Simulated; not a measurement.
# Mg2GeN: a trial structure relaxed, part 2 of 2

Aim: relax a trial structure of Mg2GeN and see where it ends.

DFT PBE, scalar-relativistic, plane waves, PAW. The steps go on from the part before.

## 4. Full relaxation

The end of the coarse run is made exact in the group found at a tolerance of 0.06 Å and reduced to its primitive cell.

input.yaml

```yaml
crystal:
  lattice:
    - [5.224376789, 0.0, 0.0]
    - [0.0, 5.224376789, 0.0]
    - [0.0, 0.0, 3.9180610847]
  atoms:
    - { symbol: Mg, position: [0.5, 0.0, 0.0] }
    - { symbol: Mg, position: [0.0, 0.5, 0.0] }
    - { symbol: Ge, position: [0.0, 0.0, 0.0] }
    - { symbol: "N", position: [0.0, 0.0, 0.5] }
basis:
  ecutwfc: 420
kpoints:
  mp_grid: { grid: [10, 10, 12] }
hamiltonian:
  xc: pbe
scf:
  occupations: { method: gaussian, width: 0.1 }
output:
  forces: true
  stress: true
  eigenvalues: true
  write_density: true
  write_potential: true
  elf: true
  volumetric_format: npy
relax:
  adjacent_minimum: "off"
  f_tol: 0.01
  max_steps: 80
  cell: { stress_tol: 0.05 }
```

Run with:

```
$ dft run input.yaml --threads 1 --pin off --max-ram 2560MiB --backend cpu --events-out ev --progress --plain --runs-dir out
```

What it wrote:

```text
Warning: RAYON_NUM_THREADS=1 ignored (pool sized by the plan → 1); use --threads N
Engine: dft, x86_64-unknown-linux-gnu
Pseudopotentials: kind: paw
Pseudopotential: Mg, paw, valence charge 10, recommended cutoff 420 eV (normal), Mg.paw
Pseudopotential: Ge, paw, valence charge 14, recommended cutoff 420 eV (normal), Ge.paw
Pseudopotential: N, paw, valence charge 5, recommended cutoff 420 eV (normal), N.paw
Functional definition: PBE
  parameter kappa = 0.804
  parameter beta = 0.06672455060314922
  exchange = pbe_x(kappa = kappa, mu = beta*pi^2/3)
  correlation = pbe_c(beta = beta)
Crystal: 4 atoms, lattice volume = 106.940 Å³
Basis set: ecut = 420 eV, 2093 PW (Γ), exchange–correlation on 72×72×54 points (8 copies of the dense FFT grid, shifted against one another)
Bands: 24, of which v1, the nominal top of the filled ones, is band 20 counted from 1 (19 counted from 0)
Symmetry: 16 space group operations
Space group: P4/mmm (ITA 123), of the structure as read, at distance tolerance 4.7e-5 Å
k-points: 147 of 1200
Non-local potential: Mg, projectors of the file, l = 0: 3, l = 1: 2, l = 2: 1
Non-local potential: Ge, projectors of the file, l = 0: 2, l = 1: 2, l = 2: 3, l = 3: 1
Non-local potential: N, projectors of the file, l = 0: 2, l = 1: 2, l = 2: 1
PAW form: soft (Blöchl's): semilocal exchange-correlation on the pseudo side does not see the compensation charge
PAW one-centre angular grid: Mg, 110 points (default); XC on 64 Gauss nodes
PAW one-centre angular grid: Ge, 590 points (default); XC on 64 Gauss nodes
PAW one-centre angular grid: N, 110 points (default); XC on 64 Gauss nodes
Initial density: superposition of atomic densities (neutral atoms: chi_scale 0, normalization atom), corrected by the library's trained network
Initial wavefunctions: pseudopotential atomic-orbital guess
Functional: x = pbe(κ = 0.804, μ = 0.2195149727645171), c = pbe(β = 0.06672455060314922)
SCF iter   1: F=—  HF=-8522.928349 eV  |F-HF|=—  |Δ(HF+E_count)|=         —  Δρ=5.90e-3  dr2=9.76e-2  ethr=1.77e-3  ⟨swp⟩=5.9  Hψ=16058  notcnv=0
preconditioner: auto → LDOS  [metal: Δε(μ)=0.019 eV  Ē_g=5.577 eV  σ=0.100 eV  W_gap=0.11  n_scr=18 (ndim 8)  ℏωp=11.9 eV  f_vac=0.108  D(μ)=2.87/eV (n_scr^D=18)  β→1.0]
SCF iter   2: F=—  HF=-8522.914422 eV  |F-HF|=—  |Δ(HF+E_count)|=   1.39e-2  Δρ=1.73e-3  dr2=5.84e-3  ethr=2.50e-4  ⟨swp⟩=1.9  Hψ=5058  notcnv=0  defer=5
SCF iter   3: F=—  HF=-8522.915000 eV  |F-HF|=—  |Δ(HF+E_count)|=   5.78e-4  Δρ=4.56e-4  dr2=2.05e-4  ethr=1.50e-5  ⟨swp⟩=2.3  Hψ=5176  notcnv=0  defer=5
SCF iter   4: F=—  HF=-8522.914994 eV  |F-HF|=—  |Δ(HF+E_count)|=   6.00e-6  Δρ=2.24e-4  dr2=4.72e-5  ethr=5.26e-7  ⟨swp⟩=2.1  Hψ=6435  notcnv=0  defer=5
SCF iter   5: F=—  HF=-8522.915086 eV  |F-HF|=—  |Δ(HF+E_count)|=   9.18e-5  Δρ=7.81e-5  dr2=7.59e-6  ethr=1.21e-7  ⟨swp⟩=2.0  Hψ=5165  notcnv=0  defer=5
SCF iter   6: F=—  HF=-8522.915085 eV  |F-HF|=—  |Δ(HF+E_count)|=   6.88e-7  Δρ=2.79e-5  dr2=1.46e-6  ethr=1.95e-8  ⟨swp⟩=2.1  Hψ=6198  notcnv=0  defer=5
SCF iter   7: F=-8522.915085 eV  HF=-8522.915085 eV  |F-HF|=9.09e-11  |Δ(HF+E_count)|=   2.00e-7  Δρ=4.99e-6  dr2=3.49e-8  ethr=2.56e-10  ⟨swp⟩=6.6  Hψ=23084  notcnv=0
SCF 1 converged in 7 iterations: F = -8522.915085 eV  dr2 = 3.49e-8
relax step   1: F+E_penalty+E_count = -8522.91508528 eV  Δ(F+E_penalty+E_count) = +0.000e0 eV  max|allowed force component| = 3.593e-29 eV/Å  Δτ_max = 0.0000 Å  P = -0.232 GPa  Ω = 106.940 Å³  (7 SCF iters, dr2 threshold 1.00e-7 eV, accepted)
Crystal: 4 atoms, lattice volume = 106.427 Å³
Initial density: handed on by an earlier stage of this run
Initial wavefunctions: those handed on with the density
iter 1 solved again at ethr=2.66e-7 eV; its pass at ethr=3.10e-3 eV (dr2=1.04e-4 eV) is discarded
SCF iter   1: F=—  HF=-8522.915728 eV  |F-HF|=—  |Δ(HF+E_count)|=         —  Δρ=2.04e-4  dr2=8.78e-5  ethr=2.66e-7  ⟨swp⟩=2.0  Hψ=17693  notcnv=0
preconditioner: auto → LDOS  [metal: Δε(μ)=0.004 eV  Ē_g=5.657 eV  σ=0.100 eV  W_gap=0.02  n_scr=18 (ndim 8)  ℏωp=11.9 eV  f_vac=0.098  D(μ)=2.96/eV (n_scr^D=18)  β→1.0]
SCF iter   2: F=—  HF=-8522.915834 eV  |F-HF|=—  |Δ(HF+E_count)|=   1.06e-4  Δρ=6.76e-5  dr2=6.39e-6  ethr=2.25e-7  ⟨swp⟩=2.2  Hψ=4590  notcnv=0
SCF iter   3: F=—  HF=-8522.915835 eV  |F-HF|=—  |Δ(HF+E_count)|=   1.29e-6  Δρ=3.68e-5  dr2=1.38e-6  ethr=1.64e-8  ⟨swp⟩=2.0  Hψ=6309  notcnv=0
SCF iter   4: F=—  HF=-8522.915835 eV  |F-HF|=—  |Δ(HF+E_count)|=   2.65e-7  Δρ=1.30e-5  dr2=2.67e-7  ethr=3.53e-9  ⟨swp⟩=2.0  Hψ=6272  notcnv=0
SCF iter   5: F=-8522.915835 eV  HF=-8522.915835 eV  |F-HF|=7.70e-8  |Δ(HF+E_count)|=   7.80e-9  Δρ=6.38e-6  dr2=4.59e-8  ethr=5.19e-10  ⟨swp⟩=9.1  Hψ=23987  notcnv=0
SCF 2 converged in 5 iterations: F = -8522.915835 eV  dr2 = 4.59e-8
relax step   2: F+E_penalty+E_count = -8522.91583514 eV  Δ(F+E_penalty+E_count) = -7.499e-4 eV  max|allowed force component| = 3.518e-29 eV/Å  Δτ_max = 0.0000 Å  P = -0.067 GPa  Ω = 106.427 Å³  energy of the carried Pulay correction = +2.904e-4 eV  (5 SCF iters, dr2 threshold 2.03e-7 eV, accepted)
Crystal: 4 atoms, lattice volume = 106.204 Å³
iter 1 solved again at ethr=5.66e-8 eV; its pass at ethr=3.10e-3 eV (dr2=2.21e-5 eV) is discarded
SCF iter   1: F=—  HF=-8522.915887 eV  |F-HF|=—  |Δ(HF+E_count)|=         —  Δρ=9.04e-5  dr2=1.87e-5  ethr=5.66e-8  ⟨swp⟩=2.0  Hψ=17654  notcnv=0
preconditioner: auto → LDOS  [metal: Δε(μ)=0.005 eV  Ē_g=5.665 eV  σ=0.100 eV  W_gap=0.03  n_scr=18 (ndim 8)  ℏωp=12.0 eV  f_vac=0.098  D(μ)=2.94/eV (n_scr^D=18)  β→1.0]
SCF iter   2: F=—  HF=-8522.916008 eV  |F-HF|=—  |Δ(HF+E_count)|=   1.21e-4  Δρ=3.12e-5  dr2=1.46e-6  ethr=4.79e-8  ⟨swp⟩=2.3  Hψ=4869  notcnv=0
SCF iter   3: F=—  HF=-8522.916008 eV  |F-HF|=—  |Δ(HF+E_count)|=   9.89e-8  Δρ=2.00e-5  dr2=3.71e-7  ethr=3.73e-9  ⟨swp⟩=2.0  Hψ=6209  notcnv=0
SCF iter   4: F=—  HF=-8522.916008 eV  |F-HF|=—  |Δ(HF+E_count)|=   1.65e-7  Δρ=7.69e-6  dr2=8.98e-8  ethr=9.50e-10  ⟨swp⟩=2.0  Hψ=6038  notcnv=0
SCF iter   5: F=—  HF=-8522.916008 eV  |F-HF|=—  |Δ(HF+E_count)|=   1.16e-8  Δρ=3.29e-6  dr2=1.55e-8  ethr=2.30e-10  ⟨swp⟩=2.0  Hψ=5202  notcnv=0
SCF iter   6: F=-8522.916008 eV  HF=-8522.916008 eV  |F-HF|=7.79e-10  |Δ(HF+E_count)|=   2.83e-9  Δρ=9.80e-7  dr2=1.51e-9  ethr=3.26e-11  ⟨swp⟩=7.0  Hψ=19841  notcnv=0
SCF 3 converged in 6 iterations: F = -8522.916008 eV  dr2 = 1.51e-9
relax step   3: F+E_penalty+E_count = -8522.91600757 eV  Δ(F+E_penalty+E_count) = -1.724e-4 eV  max|allowed force component| = 1.472e-28 eV/Å  Δτ_max = 0.0000 Å  P = +0.003 GPa  Ω = 106.204 Å³  energy of the carried Pulay correction = +4.172e-4 eV  (6 SCF iters, dr2 threshold 1.27e-8 eV, accepted)
Initial wavefunctions: pseudopotential atomic-orbital guess (no wavefunctions were taken with the density)
iter 1 solved again at ethr=3.87e-8 eV; its pass at ethr=3.10e-3 eV (dr2=1.51e-5 eV) is discarded
SCF iter   1: F=—  HF=-8522.915482 eV  |F-HF|=—  |Δ(HF+E_count)|=         —  Δρ=1.65e-5  dr2=7.50e-8  ethr=3.87e-8  ⟨swp⟩=3.2  Hψ=26289  notcnv=0
SCF iter   2: F=—  HF=-8522.915605 eV  |F-HF|=—  |Δ(HF+E_count)|=   1.23e-4  Δρ=5.25e-6  dr2=2.63e-8  ethr=1.92e-10  ⟨swp⟩=2.1  Hψ=6495  notcnv=0
SCF iter   3: F=—  HF=-8522.915605 eV  |F-HF|=—  |Δ(HF+E_count)|=   2.42e-9  Δρ=1.74e-6  dr2=3.62e-9  ethr=6.75e-11  ⟨swp⟩=2.0  Hψ=5106  notcnv=0
SCF iter   4: F=—  HF=-8522.915605 eV  |F-HF|=—  |Δ(HF+E_count)|=  1.53e-10  Δρ=1.05e-6  dr2=1.32e-9  ethr=9.29e-12  ⟨swp⟩=2.2  Hψ=5138  notcnv=0
SCF iter   5: F=—  HF=-8522.915605 eV  |F-HF|=—  |Δ(HF+E_count)|=  4.69e-10  Δρ=2.18e-7  dr2=9.22e-11  ethr=3.37e-12  ⟨swp⟩=2.0  Hψ=5151  notcnv=0
SCF iter   6: F=-8522.915605 eV  HF=-8522.915605 eV  |F-HF|=0.00e0  |Δ(HF+E_count)|=  1.46e-11  Δρ=4.01e-8  dr2=3.24e-12  ethr=1.00e-12  ⟨swp⟩=5.5  Hψ=15053  notcnv=0
SCF 4 converged in 6 iterations: F = -8522.915605 eV  dr2 = 3.24e-12
relax step   4: F+E_penalty+E_count = -8522.91560517 eV  Δ(F+E_penalty+E_count) = +4.024e-4 eV  max|allowed force component| = 2.015e-28 eV/Å  Δτ_max = 0.0000 Å  P = -0.002 GPa  Ω = 106.204 Å³  stress off target by 9.55e-3 GPa  SCF on the basis re-selected at this cell (its energy is not comparable with the rows above)  (6 SCF iters)
basis re-selected at this cell: Δ(F+E_penalty+E_count) = +4.024e-4 eV, ΔP = -0.005 GPa vs the last step (what re-selecting the basis moved, of the pressure what is left beyond the Pulay correction that the steps carried, after the strain that the cell walked since its last selection, with what the two solves' SCF thresholds leave and, on support functions, any second-order correction that the steps lacked; it is no measure of the basis error at this ecutwfc). This SCF's stress stands 9.55e-3 GPa from its target on what of the cell is left free (relax.cell.stress_tol is 5.00e-2 GPa) and its largest allowed force component is 2.01e-28 eV/Å (relax.f_tol is 1.00e-2 eV/Å): within both
SCF converged after 6 iterations
Free energy (F): -8522.915605 eV
Harris-Foulkes:  -8522.915605 eV  (|F-HF|=0.00e0)
Internal energy: -8522.900906 eV  (E = F + TS)
E sigma→0 (E₀):  -8522.908255 eV
Entropy (-TS):   -0.014700 eV (-3.675 meV/atom)
Fermi energy:    3.991497 eV
--- Per-component energies (eV) ---
  E_band       = -987.126900
  E_kinetic    = 384.704036
  E_local      = -7216.078225  (includes V_loc(G=0)·N_el)
  E_nonlocal   = 658.146455
  E_hartree    = 2893.149416
  E_xc         = -189.372513
  E_vxc        = -210.131911  (∫ρ·V_xc dr)
  E_paw        = -2732.571032  (= ΣΔE_a)
  E_vpaw       = -390.066624  (= ΣTr[D̂ρ^β])
  E_aug_tail   = 0.000522  (compensation charges beyond the density's cutoff)
  E_ewald      = -2320.879564
  E_smearing   = -0.014700  (= −TS)
  E_closure    = -0.000000  (closes the sum)
  Σ components = -8522.915605   (vs F -8522.915605, Δ=0.00e0)
--- Forces (eV/Å), atoms counted from 1 ---
  atom   1  Mg    -0.00000000     0.00000000     0.00000000
  atom   2  Mg     0.00000000     0.00000000     0.00000000
  atom   3  Ge     0.00000000    -0.00000000     0.00000000
  atom   4  N     -0.00000000     0.00000000     0.00000000
  max |Σ_I F_I| component: 8.56e-29 eV/Å
--- Stress (GPa, compression-positive) ---
       -0.008369       0.000000       0.000000
        0.000000      -0.008369       0.000000
        0.000000       0.000000       0.009549
  P = ⅓ Tr σ = -0.0024 GPa (-0.024 kbar)
--- Band table (eV; the first three rows and the last of 147) ---
  k-point 0: bands = ["-72.8836", "-72.8834", "-39.6801", "-39.6797", "-39.6453", "-39.6453", "-39.5963", "-39.5963", "-20.4672", "-20.4345", "-20.4020", "-20.3471", "-20.3471", "-10.5697", "-1.9425", "-1.3737", "0.0653", "0.0653", "2.5944", "3.8862", "5.2973", "5.2973", "8.3642", "8.3642"]
  k-point 1: bands = ["-72.8836", "-72.8834", "-39.6802", "-39.6798", "-39.6453", "-39.6453", "-39.5963", "-39.5963", "-20.4645", "-20.4345", "-20.4020", "-20.3474", "-20.3474", "-10.5373", "-2.7696", "-0.5604", "0.1261", "0.1261", "2.7720", "3.9520", "5.1677", "5.1677", "8.3482", "8.3482"]
  k-point 2: bands = ["-72.8836", "-72.8834", "-39.6804", "-39.6800", "-39.6453", "-39.6453", "-39.5963", "-39.5963", "-20.4573", "-20.4345", "-20.4019", "-20.3485", "-20.3485", "-10.4436", "-3.7604", "0.3074", "0.3074", "0.3662", "3.3204", "4.1483", "4.7889", "4.7889", "7.4744", "8.3652"]
  k-point 146: bands = ["-72.8835", "-72.8835", "-39.6810", "-39.6810", "-39.6467", "-39.6438", "-39.5983", "-39.5947", "-20.4317", "-20.4269", "-20.4017", "-20.3527", "-20.3527", "-9.9228", "-5.7712", "1.0412", "1.0412", "1.5376", "1.5376", "4.3629", "5.1343", "6.7432", "6.9433", "6.9433"]
--- Relaxed structure (3 steps of the walk, 3 accepted, 1 SCFs on fresh bases) ---
  F+E_penalty+E_count = -8522.91560517 eV   max|allowed force component| = 2.015e-28 eV/Å   (the final SCF, on the basis selected at the relaxed cell)
  cell:  # Å, volume = 106.2040 Å³
    - [5.209546633473516, 0.0, 0.0]
    - [0.0, 5.209546633473516, 0.0]
    - [0.0, 0.0, 3.9132800706943023]
  atoms:
    - { symbol: Mg, position: [0.49999999999999994, -5.315668291124961e-38, 0.0] }
    - { symbol: Mg, position: [-1.681326192822488e-36, 0.49999999999999994, 0.0] }
    - { symbol: Ge, position: [1.568825276608203e-36, -1.2628227845053479e-37, 0.0] }
    - { symbol: N, position: [5.625045810714245e-37, 1.8281398884821295e-38, 0.49999999999999994] }
```

Wall time 74 s (1 thread of Intel Xeon at 2.70GHz, shared host); peak memory 0.6 GiB.

The steps of the relaxation:

```csv
step,E - E(step 1) (eV/cell),largest force component (eV/Å),pressure (GPa),volume (Å³)
1,0.0000,0.0000,-0.23,106.94
2,-0.0007,0.0000,-0.07,106.43
3,-0.0009,0.0000,0.00,106.20
4,-0.0005,0.0000,0.00,106.20
```

Step 1 is the start. Step 4 repeats the geometry before it on a plane-wave basis chosen anew for that cell, so its energy need not be comparable with the rows above.

|  | before | after | change |
| --- | --- | --- | --- |
| a (Å) | 5.224 | 5.210 | -0.3 % |
| b (Å) | 5.224 | 5.210 | -0.3 % |
| c (Å) | 3.918 | 3.913 | -0.1 % |
| volume (Å³/atom) | 26.74 | 26.55 | -0.7 % |
| shortest distance (Å) | 1.959 | 1.957 | -0.1 % |
| space group (0.01 Å) | P4/mmm | P4/mmm | same |

Forces and stress were held to the start's 16 operations: a distortion of lower symmetry was not tested.

Density in a lattice plane of the grid's cell (edges 5.21 and 3.91 Å, at 0.000 of the third edge), which holds Mg and Ge and N.

Values in e/Å³, 10 rows by 12 columns:
```
10.55  2.59  0.48  0.23  0.17  2.26  9.16  2.26  0.17  0.23  0.48  2.59
 0.84  0.57  0.27  0.14  0.10  0.14  0.24  0.14  0.10  0.14  0.27  0.57
 0.96  0.64  0.25  0.10  0.06  0.05  0.05  0.05  0.06  0.10  0.25  0.64
 2.88  1.65  0.41  0.10  0.04  0.03  0.03  0.03  0.04  0.10  0.41  1.65
 3.52  2.60  0.55  0.11  0.04  0.03  0.03  0.03  0.04  0.11  0.55  2.60
 2.88  1.65  0.41  0.10  0.04  0.03  0.03  0.03  0.04  0.10  0.41  1.65
 0.96  0.64  0.25  0.10  0.06  0.05  0.05  0.05  0.06  0.10  0.25  0.64
 0.84  0.57  0.27  0.14  0.10  0.14  0.24  0.14  0.10  0.14  0.27  0.57
10.55  2.59  0.48  0.23  0.17  2.26  9.16  2.26  0.17  0.23  0.48  2.59
56.69  8.89  0.66  0.28  0.24  8.07 29.41  8.07  0.24  0.28  0.66  8.89
```
Columns run along the first of these edges and rows up along the second, over one cell in 12 and 10 even steps from the bottom left corner. Atoms in the plane (fractional): Mg at (0.50, 0.00), Ge at (0.00, 0.00), N at (0.00, 0.50).

ELF in the same plane.

Ten even steps from ' ' (0.01) to '@' (0.82):
```
    ..--++##%%==  ::====--====::  ==%%##++--..  
....::==++**##++....--======--....++##**++==::..
--------==++++==::    ..::..    ::==++++==------
++======--------::..          ..::--------======
%%%%##**==--::::::....      ....::::::--==**##%%
%%@@@@%%##==::......................::==##%%@@@@
--**@@@@%%**==::..................::==**%%@@@@**
  --%%@@@@##==::..    ......    ..::==##@@@@%%--
--**@@@@%%**==::..................::==**%%@@@@**
%%@@@@%%##==::......................::==##%%@@@@
%%%%##**==--::::::....      ....::::::--==**##%%
++======--------::..          ..::--------======
--------==++++==::    ..::..    ::==++++==------
....::==++**##++....--======--....++##**++==::..
    ..--++##%%==  ::====--====::  ==%%##++--..  
--    --++##%%==  --==--::--==--  ==%%##++--    
```
Columns run along the first of these edges and rows up along the second, over one cell in 24 and 16 even steps from the bottom left corner. Atoms in the plane (fractional): Mg at (0.50, 0.00), Ge at (0.00, 0.00), N at (0.00, 0.50).

Both are smooth fields of the valence electrons: close to the nuclei they are not physical.

Outside the cores ELF peaks at 0.83 in the shell around N, 0.7 Å from N; 0.74 on the Mg–Ge line, 1.3 Å from Mg.

## 5. Changing settings: basis.precision f64, eigensolver.kind davidson, f_tol 0.05, max_displacement 0.5

Changes to input.yaml since step 4:

```diff
@@ -12,2 +12,3 @@
   ecutwfc: 420
+  precision: f64
 kpoints:
@@ -18,14 +19,12 @@
   occupations: { method: gaussian, width: 0.1 }
+  eigensolver: { kind: davidson }
 output:
   forces: true
+  eigenvalues: true
   stress: true
-  eigenvalues: true
-  write_density: true
-  write_potential: true
-  elf: true
-  volumetric_format: npy
 relax:
   adjacent_minimum: "off"
-  f_tol: 0.01
+  f_tol: 0.05
   max_steps: 80
   cell: { stress_tol: 0.05 }
+  max_displacement: 0.5
```

Run with:

```
$ dft run input.yaml --threads 1 --pin off --max-ram 2560MiB --backend cpu --events-out ev --progress --plain --runs-dir out
```

What it wrote, cut to the lines that bear on the results:

```text
Warning: RAYON_NUM_THREADS=1 ignored (pool sized by the plan → 1); use --threads N
[...]
Pseudopotentials: kind: paw
Pseudopotential: Mg, paw, valence charge 10, recommended cutoff 420 eV (normal), Mg.paw
Pseudopotential: Ge, paw, valence charge 14, recommended cutoff 420 eV (normal), Ge.paw
Pseudopotential: N, paw, valence charge 5, recommended cutoff 420 eV (normal), N.paw
Functional definition: PBE
[...]
Crystal: 4 atoms, lattice volume = 106.940 Å³
Basis set: ecut = 420 eV, 2093 PW (Γ), exchange–correlation on 72×72×54 points (8 copies of the dense FFT grid, shifted against one another)
Bands: 24, of which v1, the nominal top of the filled ones, is band 20 counted from 1 (19 counted from 0)
Symmetry: 16 space group operations
Space group: P4/mmm (ITA 123), of the structure as read, at distance tolerance 4.7e-5 Å
k-points: 147 of 1200
[...]
--- Stress (GPa, compression-positive) ---
       -0.007939      -0.000000      -0.000000
       -0.000000      -0.007939      -0.000000
       -0.000000      -0.000000       0.009871
  P = ⅓ Tr σ = -0.0020 GPa (-0.020 kbar)
--- Band table (eV; the first three rows and the last of 147) ---
[... band rows left out ...]
[...]
--- Relaxed structure (3 steps of the walk, 3 accepted, 1 SCFs on fresh bases) ---
  F+E_penalty+E_count = -8522.91560579 eV   max|allowed force component| = 4.131e-29 eV/Å   (the final SCF, on the basis selected at the relaxed cell)
  cell:  # Å, volume = 106.2025 Å³
    - [5.2095084907228575, 5.29950033410802e-35, 0.0]
    - [5.29950033410802e-35, 5.2095084907228575, 0.0]
    - [0.0, 0.0, 3.9132815984243754]
  atoms:
    - { symbol: Mg, position: [0.49999999999999994, 1.6172006705803398e-37, 0.0] }
    - { symbol: Mg, position: [-1.2332912939990988e-36, 0.49999999999999994, 0.0] }
    - { symbol: Ge, position: [6.162237685637455e-37, -5.428169207339246e-38, 0.0] }
    - { symbol: N, position: [4.632225225123181e-37, 8.971948068089221e-38, 0.5] }
```

It took 87 s on 1 thread of Intel Xeon at 2.70GHz, shared host; peak memory 0.54 GiB.

```
    run     ending  energy change  pressure (GPa)  gap (eV)  force (eV/Å)  cycles  time
 step 4  converged              0             0.0      0.00          0.00       -  74 s
variant  converged   0.0 meV/atom             0.0      0.00          0.00       -  87 s
```

With the changed arithmetic precision, solver, convergence setting and walk settings the energy agrees within 0.5 meV/atom.

## 6. Summary of results

The summary covers parts 1 to 2. Changes of volume or cell count from the first structure of part 1.

| quantity | value |
| --- | --- |
| symmetry at the end (tolerance 0.05 Å) | space group P4/mmm (No. 123) |
| conventional cell | a = 5.210 Å, b = 5.210 Å, c = 3.913 Å, α = 90.00°, β = 90.00°, γ = 90.00° |
| volume | 26.55 Å³/atom |
| energy over the elements (uncorrected; H, N, O, F and Cl as molecules) | +0.92 eV/atom |
| gap on the mesh | none (metal) |

**Reading.** The space group P4/mmm (No. 123) is kept, and the volume per atom grows by 34.8 % from the first guess. The formation energy is positive, so the separate elements lie lower. No finished test with a distortion of lower symmetry is shown, so the end may be a saddle point. Spin polarisation is off in the runs that give these values; a magnetic solution could lie lower.
